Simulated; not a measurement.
# Ge (Cmcm): relaxation of cell and ions in Python, part 2 of 2

The task is a relaxation of cell and ions, for Ge (Cmcm), with the program through its Python package. The steps go on from the part before.

### 6 Again, from the shell

Run from a file, the same calculation prints its log.

Input file input.yaml:

```yaml
crystal:
  lattice:
    - [1.48805, -2.59469, 0.0]
    - [1.48805, 2.59469, 0.0]
    - [0.0, 0.0, 4.7276]
  atoms:
    - { symbol: Ge, position: [0.66655, 0.33345, 0.25] }
    - { symbol: Ge, position: [0.33345, 0.66655, 0.75] }
kpoints:
  mp_grid: { kspacing: 0.22 }
hamiltonian:
  xc: pbesol
scf:
  occupations: { method: cold, width: 0.05 }
relax:
  max_steps: 100
  cell: {}
```

On the command line:

```console
> dft run input.yaml --threads 1 --pin off --max-ram 3072MiB --backend cpu --events-out ev --progress --plain --runs-dir out
```

Standard output:

```text
Warning: RAYON_NUM_THREADS=1 ignored (pool sized by the plan → 1); use --threads N
The last accepted step is kept in <dir> (removed where the run ends without a failure and the disk answers)
Engine: dft, aarch64-unknown-linux-gnu
Pseudopotentials: kind: paw
Pseudopotential: Ge, paw, valence charge 14, recommended cutoff 420 eV (normal), Ge.paw
Functional definition: PBEsol
  exchange = pbesol_x
  correlation = pbesol_c
Crystal: 2 atoms, lattice volume = 36.507 Å³
Basis set: ecut = 420 eV, 695 PW (Γ), exchange–correlation on 40×40×64 points (8 copies of the dense FFT grid, shifted against one another)
Bands: 18, of which v1, the nominal top of the filled ones, is band 14 counted from 1 (13 counted from 0)
Symmetry: 8 space group operations
Space group: Cmcm (ITA 63), of the structure as read, at distance tolerance 3.3e-5 Å
k-points: 172 of 1008
Non-local potential: Ge, projectors of the file, l = 0: 2, l = 1: 2, l = 2: 3, l = 3: 1
PAW form: soft (Blöchl's): semilocal exchange-correlation on the pseudo side does not see the compensation charge
PAW frozen core: Ge, regenerated for the run's functional, and the local potential with it (the file was generated under x = pbe(κ = 0.804, μ = 0.2195149727645171), c = pbe(β = 0.06672455060314922))
PAW one-centre angular grid: Ge, 590 points (default); XC on 64 Gauss nodes
Initial density: superposition of atomic densities (neutral atoms: chi_scale 0, normalization atom), corrected by the library's trained network
Initial wavefunctions: pseudopotential atomic-orbital guess
Functional: x = pbesol(κ = 0.804, μ = 0.12345679012345678), c = pbesol(β = 0.046)
SCF iter   1: F=—  HF=-8506.448198 eV  |F-HF|=—  |Δ(HF+E_count)|=         —  Δρ=2.20e-3  dr2=1.26e-3  ethr=1.77e-3  ⟨swp⟩=5.0  Hψ=12580  notcnv=0
preconditioner: auto → none  [metal: Δε(μ)=0.026 eV  Ē_g=23.114 eV  σ=0.050 eV  W_gap=0.31  n_scr=8 (ndim 8)  ℏωp=32.5 eV  f_vac=0.000  D(μ)=1.49/eV (n_scr^D=10)  sad-step TF]
SCF iter   2: F=—  HF=-8506.447225 eV  |F-HF|=—  |Δ(HF+E_count)|=   9.74e-4  S|Δr|=    0.00e0  Δρ=1.15e-3  dr2=3.99e-4  ethr=4.49e-6  ⟨swp⟩=2.0  Hψ=6863  notcnv=0
SCF iter   3: F=—  HF=-8506.447178 eV  |F-HF|=—  |Δ(HF+E_count)|=   4.72e-5  S|Δr|=    0.00e0  Δρ=4.11e-4  dr2=4.13e-5  ethr=1.43e-6  ⟨swp⟩=1.1  Hψ=3071  notcnv=0
SCF iter   4: F=—  HF=-8506.447216 eV  |F-HF|=—  |Δ(HF+E_count)|=   3.83e-5  S|Δr|=    0.00e0  Δρ=4.67e-5  dr2=4.12e-7  ethr=1.48e-7  ⟨swp⟩=2.4  Hψ=4608  notcnv=0
SCF iter   5: F=-8506.447216 eV  HF=-8506.447216 eV  |F-HF|=3.57e-9  |Δ(HF+E_count)|=   2.75e-7  S|Δr|=    0.00e0  Δρ=2.64e-6  dr2=1.72e-9  ethr=3.57e-10  ⟨swp⟩=4.0  Hψ=9910  notcnv=0
SCF 1 converged in 5 iterations: F = -8506.447216 eV  dr2 = 1.72e-9
relax step   1: F+E_penalty+E_count = -8506.44721605 eV  Δ(F+E_penalty+E_count) = +0.000e0 eV  max|allowed force component| = 3.424e-3 eV/Å  Δτ_max = 0.0000 Å  P = +0.366 GPa  Ω = 36.507 Å³  (5 SCF iters, dr2 threshold 1.00e-7 eV, accepted)
Crystal: 2 atoms, lattice volume = 36.846 Å³
Basis set: ecut = 420 eV, 707 PW (Γ), exchange–correlation on 40×40×64 points (8 copies of the dense FFT grid, shifted against one another)
Initial density: handed on by an earlier stage of this run
Initial wavefunctions: those handed on with the density
iter 1 solved again at ethr=9.43e-7 eV; its pass at ethr=3.10e-3 eV (dr2=2.64e-4 eV) is discarded
SCF iter   1: F=—  HF=-8506.452571 eV  |F-HF|=—  |Δ(HF+E_count)|=         —  Δρ=6.33e-4  dr2=1.60e-4  ethr=9.43e-7  ⟨swp⟩=2.0  Hψ=16757  notcnv=0
preconditioner: auto → none  [metal: Δε(μ)=0.021 eV  Ē_g=23.135 eV  σ=0.050 eV  W_gap=0.24  n_scr=8 (ndim 8)  ℏωp=32.4 eV  f_vac=0.000  D(μ)=1.10/eV (n_scr^D=2)]
SCF iter   2: F=—  HF=-8506.452573 eV  |F-HF|=—  |Δ(HF+E_count)|=   2.04e-6  S|Δr|=    0.00e0  Δρ=2.69e-4  dr2=2.49e-5  ethr=5.72e-7  ⟨swp⟩=1.0  Hψ=3099  notcnv=0
SCF iter   3: F=—  HF=-8506.452570 eV  |F-HF|=—  |Δ(HF+E_count)|=   3.05e-6  S|Δr|=    0.00e0  Δρ=3.13e-5  dr2=2.22e-7  ethr=8.91e-8  ⟨swp⟩=1.3  Hψ=3161  notcnv=0
SCF iter   4: F=-8506.452570 eV  HF=-8506.452570 eV  |F-HF|=4.09e-8  |Δ(HF+E_count)|=   2.92e-8  S|Δr|=    0.00e0  Δρ=9.81e-6  dr2=1.83e-8  ethr=7.14e-10  ⟨swp⟩=4.0  Hψ=10786  notcnv=0
SCF 2 converged in 4 iterations: F = -8506.452570 eV  dr2 = 1.83e-8
relax step   2: F+E_penalty+E_count = -8506.45256998 eV  Δ(F+E_penalty+E_count) = -5.354e-3 eV  max|allowed force component| = 6.226e-3 eV/Å  Δτ_max = 0.0031 Å  P = -0.326 GPa  Ω = 36.846 Å³  energy of the carried Pulay correction = -7.628e-5 eV  (4 SCF iters, dr2 threshold 2.00e-7 eV, accepted)
Crystal: 2 atoms, lattice volume = 36.522 Å³
Basis set: ecut = 420 eV, 723 PW (Γ), exchange–correlation on 40×40×64 points (8 copies of the dense FFT grid, shifted against one another)
iter 1 solved again at ethr=1.94e-6 eV; its pass at ethr=3.10e-3 eV (dr2=5.44e-4 eV) is discarded
SCF iter   1: F=—  HF=-8506.449776 eV  |F-HF|=—  |Δ(HF+E_count)|=         —  Δρ=9.68e-4  dr2=3.81e-4  ethr=1.94e-6  ⟨swp⟩=1.8  Hψ=16798  notcnv=0
preconditioner: auto → none  [metal: Δε(μ)=0.028 eV  Ē_g=23.186 eV  σ=0.050 eV  W_gap=0.29  n_scr=8 (ndim 8)  ℏωp=32.5 eV  f_vac=0.000  D(μ)=0.76/eV (n_scr^D=2)]
SCF iter   2: F=—  HF=-8506.449672 eV  |F-HF|=—  |Δ(HF+E_count)|=   1.04e-4  S|Δr|=    0.00e0  Δρ=3.79e-4  dr2=5.41e-5  ethr=1.36e-6  ⟨swp⟩=1.1  Hψ=3106  notcnv=0
SCF iter   3: F=—  HF=-8506.449682 eV  |F-HF|=—  |Δ(HF+E_count)|=   9.90e-6  S|Δr|=    0.00e0  Δρ=3.40e-5  dr2=2.51e-7  ethr=1.93e-7  ⟨swp⟩=1.7  Hψ=3351  notcnv=0
SCF iter   4: F=-8506.449682 eV  HF=-8506.449682 eV  |F-HF|=6.05e-8  |Δ(HF+E_count)|=   4.24e-9  S|Δr|=    0.00e0  Δρ=1.45e-5  dr2=3.46e-8  ethr=7.14e-10  ⟨swp⟩=4.0  Hψ=11007  notcnv=0
SCF 3 converged in 4 iterations: F = -8506.449682 eV  dr2 = 3.46e-8
relax step   3: F+E_penalty+E_count = -8506.44968190 eV  Δ(F+E_penalty+E_count) = +2.888e-3 eV  max|allowed force component| = 2.707e-2 eV/Å  Δτ_max = 0.0099 Å  P = +0.541 GPa  Ω = 36.522 Å³  energy of the carried Pulay correction = -6.554e-6 eV  (4 SCF iters, dr2 threshold 2.00e-7 eV, rejected (line search))
[... from here on, the SCF cycles and remarks between the steps are left out ...]
relax step   4: F+E_penalty+E_count = -8506.45371314 eV  Δ(F+E_penalty+E_count) = -1.143e-3 eV  max|allowed force component| = 1.264e-2 eV/Å  Δτ_max = 0.0081 Å  P = -0.025 GPa  Ω = 36.704 Å³  energy of the carried Pulay correction = -4.532e-5 eV  (6 SCF iters, accepted)
relax step   5: F+E_penalty+E_count = -8506.45423501 eV  Δ(F+E_penalty+E_count) = -5.219e-4 eV  max|allowed force component| = 1.407e-2 eV/Å  Δτ_max = 0.0111 Å  P = +0.120 GPa  Ω = 36.623 Å³  energy of the carried Pulay correction = -2.746e-5 eV  (3 SCF iters, dr2 threshold 2.00e-7 eV, accepted)
relax step   6: F+E_penalty+E_count = -8506.45469242 eV  Δ(F+E_penalty+E_count) = -4.574e-4 eV  max|allowed force component| = 1.417e-2 eV/Å  Δτ_max = 0.0108 Å  P = +0.134 GPa  Ω = 36.584 Å³  energy of the carried Pulay correction = -1.851e-5 eV  (3 SCF iters, dr2 threshold 2.00e-7 eV, accepted)
relax step   7: F+E_penalty+E_count = -8506.45491256 eV  Δ(F+E_penalty+E_count) = -2.201e-4 eV  max|allowed force component| = 9.198e-5 eV/Å  Δτ_max = 0.0524 Å  P = +0.249 GPa  Ω = 36.493 Å³  energy of the carried Pulay correction = +2.120e-6 eV  (4 SCF iters, dr2 threshold 2.00e-7 eV, accepted)
relax step   8: F+E_penalty+E_count = -8506.45595355 eV  Δ(F+E_penalty+E_count) = -1.041e-3 eV  max|allowed force component| = 2.927e-3 eV/Å  Δτ_max = 0.0100 Å  P = -0.189 GPa  Ω = 36.697 Å³  energy of the carried Pulay correction = -4.310e-5 eV  (4 SCF iters, dr2 threshold 2.00e-7 eV, accepted)
relax step   9: F+E_penalty+E_count = -8506.45609927 eV  Δ(F+E_penalty+E_count) = -1.457e-4 eV  max|allowed force component| = 2.776e-3 eV/Å  Δτ_max = 0.0019 Å  P = -0.030 GPa  Ω = 36.604 Å³  energy of the carried Pulay correction = -2.231e-5 eV  (3 SCF iters, dr2 threshold 2.00e-7 eV, accepted)
relax step  10: F+E_penalty+E_count = -8506.45616608 eV  Δ(F+E_penalty+E_count) = -6.681e-5 eV  max|allowed force component| = 1.945e-3 eV/Å  Δτ_max = 0.0041 Å  P = +0.043 GPa  Ω = 36.573 Å³  energy of the carried Pulay correction = -1.578e-5 eV  (3 SCF iters, dr2 threshold 1.29e-7 eV, accepted)
relax step  11: F+E_penalty+E_count = -8506.45617008 eV  Δ(F+E_penalty+E_count) = -4.004e-6 eV  max|allowed force component| = 3.681e-4 eV/Å  Δτ_max = 0.0022 Å  P = +0.029 GPa  Ω = 36.578 Å³  energy of the carried Pulay correction = -1.686e-5 eV  (3 SCF iters, dr2 threshold 3.58e-8 eV, accepted)
relax step  12: F+E_penalty+E_count = -8506.45617696 eV  Δ(F+E_penalty+E_count) = -6.876e-6 eV  max|allowed force component| = 1.987e-4 eV/Å  Δτ_max = 0.0009 Å  P = -0.003 GPa  Ω = 36.595 Å³  energy of the carried Pulay correction = -2.068e-5 eV  (3 SCF iters, dr2 threshold 2.69e-8 eV, accepted)
Basis set: ecut = 420 eV, 707 PW (Γ), exchange–correlation on 48×48×64 points (8 copies of the dense FFT grid, shifted against one another)
Initial wavefunctions: pseudopotential atomic-orbital guess (no wavefunctions were taken with the density)
iter 1 solved again at ethr=2.31e-8 eV; its pass at ethr=3.10e-3 eV (dr2=6.48e-6 eV) is discarded
SCF iter   1: F=—  HF=-8506.456008 eV  |F-HF|=—  |Δ(HF+E_count)|=         —  Δρ=8.62e-4  dr2=5.65e-6  ethr=2.31e-8  ⟨swp⟩=3.0  Hψ=20391  notcnv=0
SCF iter   2: F=—  HF=-8506.456154 eV  |F-HF|=—  |Δ(HF+E_count)|=   1.46e-4  S|Δr|=    0.00e0  Δρ=4.31e-4  dr2=1.41e-6  ethr=2.02e-8  ⟨swp⟩=1.0  Hψ=3098  notcnv=0
SCF iter   3: F=—  HF=-8506.456198 eV  |F-HF|=—  |Δ(HF+E_count)|=   4.37e-5  S|Δr|=    0.00e0  Δρ=1.63e-6  dr2=1.13e-9  ethr=5.05e-9  ⟨swp⟩=1.0  Hψ=3096  notcnv=0
SCF iter   4: F=—  HF=-8506.456198 eV  |F-HF|=—  |Δ(HF+E_count)|=  8.35e-10  S|Δr|=    0.00e0  Δρ=4.92e-7  dr2=6.68e-11  ethr=1.00e-12  ⟨swp⟩=6.0  Hψ=13888  notcnv=0
SCF iter   5: F=-8506.456198 eV  HF=-8506.456198 eV  |F-HF|=3.64e-12  |Δ(HF+E_count)|=  2.36e-11  S|Δr|=    0.00e0  Δρ=1.55e-7  dr2=9.23e-12  ethr=1.00e-12  ⟨swp⟩=5.0  Hψ=11552  notcnv=0
SCF 13 converged in 5 iterations: F = -8506.456198 eV  dr2 = 9.23e-12
relax step  13: F+E_penalty+E_count = -8506.45619769 eV  Δ(F+E_penalty+E_count) = -2.073e-5 eV  max|allowed force component| = 1.768e-4 eV/Å  Δτ_max = 0.0000 Å  P = -0.003 GPa  Ω = 36.595 Å³  stress off target by 9.89e-3 GPa  SCF on the basis re-selected at this cell (its energy is not comparable with the rows above)  (5 SCF iters)
basis re-selected at this cell: Δ(F+E_penalty+E_count) = -2.073e-5 eV, ΔP = -0.001 GPa vs the last step (what re-selecting the basis moved, of the pressure what is left beyond the Pulay correction that the steps carried, after the strain that the cell walked since its last selection, with what the two solves' SCF thresholds leave and, on support functions, any second-order correction that the steps lacked; it is no measure of the basis error at this ecutwfc). The dense FFT grid was sized anew with the basis: this SCF ran on 24×24×32 points, the steps before it on 20×20×32, so part of this shift can come from that change (see relax.cell in the input reference). This SCF's stress stands 9.89e-3 GPa from its target on what of the cell is left free (relax.cell.stress_tol is 5.00e-2 GPa) and its largest allowed force component is 1.77e-4 eV/Å (relax.f_tol is 1.00e-2 eV/Å): within both
SCF converged after 5 iterations
Stability not checked: this state was not tested for a lower state beside it, because cold or Methfessel-Paxton smearing, or corrected tetrahedra, fill the levels in a way that the test cannot read (fill_not_monotonic; see scf.lower_state_search)
Free energy (F): -8506.456198 eV
Harris-Foulkes:  -8506.456198 eV  (|F-HF|=3.64e-12)
Internal energy: -8506.455911 eV  (E = F + TS)
E sigma→0 (E₀):  -8506.456102 eV
Entropy (-TS):   -0.000287 eV (-0.143 meV/atom)
Fermi energy:    11.445136 eV
Step filling:    the computed levels leave a gap of 0.0028 eV = 0.1 smearing widths at the electron count; against every level under it full and every level over it empty, smearing changes F+E_penalty+E_count by -0.233 meV and its σ→0 estimate by -0.138 meV
--- Per-component energies (eV) ---
  E_band       = -217.149013
  E_kinetic    = 221.438341
  E_local      = -4210.517144  (includes V_loc(G=0)·N_el)
  E_nonlocal   = 833.446087
  E_hartree    = 1840.718789
  E_xc         = -150.625956
  E_vxc        = -130.085346  (∫ρ·V_xc dr)
  E_paw        = -3950.842151  (= ΣΔE_a)
  E_vpaw       = -612.869035  (= ΣTr[D̂ρ^β])
  E_aug_tail   = 0.000653  (compensation charges beyond the density's cutoff)
  E_ewald      = -3091.910404
  E_core_change = 1.835872  (= ΣΔE_core)
  E_smearing   = -0.000287  (= −TS)
  E_closure    = -0.000000  (closes the sum)
  Σ components = -8506.456198   (vs F -8506.456198, Δ=0.00e0)
--- Forces (eV/Å), atoms counted from 1 ---
  atom   1  Ge     0.00000000    -0.00017683     0.00000000
  atom   2  Ge     0.00000000     0.00017683     0.00000000
  max |Σ_I F_I| component: 0.00e0 eV/Å
--- Stress (GPa, compression-positive) ---
       -0.008306       0.000000       0.000000
        0.000000      -0.009886       0.000000
        0.000000       0.000000       0.008898
  P = ⅓ Tr σ = -0.0031 GPa (-0.031 kbar)
--- Relaxed structure (12 steps of the walk, 11 accepted, 1 SCFs on fresh bases) ---
  F+E_penalty+E_count = -8506.45619769 eV   max|allowed force component| = 1.768e-4 eV/Å   (the final SCF, on the basis selected at the relaxed cell)
  cell:  # Å, volume = 36.5953 Å³
    - [1.4766937876066926, -2.6514491902434782, 0.0]
    - [1.4766937876066926, 2.6514491902434782, 0.0]
    - [0.0, 0.0, 4.673277170600011]
  atoms:
    - { symbol: Ge, position: [0.6502511470329532, 0.34974885296704683, 0.25] }
    - { symbol: Ge, position: [0.34974885296704683, 0.6502511470329532, 0.7500000000000001] }
```

It took 84 s on 1 thread of Arm Neoverse N1, shared host; peak memory 0.37 GiB.

Script and command line differ by 0.000 meV in the energy.

### 7 Results

This closing draws on all 2 parts. Changes of volume or cell count from the first structure of part 1.

| quantity | value |
| --- | --- |
| free energy | -8506.4562 eV (-4253.2281 eV/atom) |
| moves of the relaxation | 10 |
| energy gained (ahead of the last change of basis) | 4.5 meV/atom |
| last largest force component | 0.0002 eV/Å |
| relaxed conventional cell | a = 2.953 Å, b = 5.303 Å, c = 4.673 Å, α = 90.00°, β = 90.00°, γ = 90.00° |
| space group at the end | Cmcm |

In words: Over 10 moves the cell grew by 0.2 % in volume, and the space group stayed Cmcm. An absolute Fermi energy rests on an arbitrary zero of the periodic potential and has no direct meaning. Energies along a relaxation are free energies. Rows at an unchanged volume are solved on a plane-wave basis chosen afresh for that cell, so the energy jumps there and such rows are no steps of the walk. Edges and angles that the script prints are those of the cell as typed, here a primitive one. This isn't the structure that Ge takes at ambient conditions. 
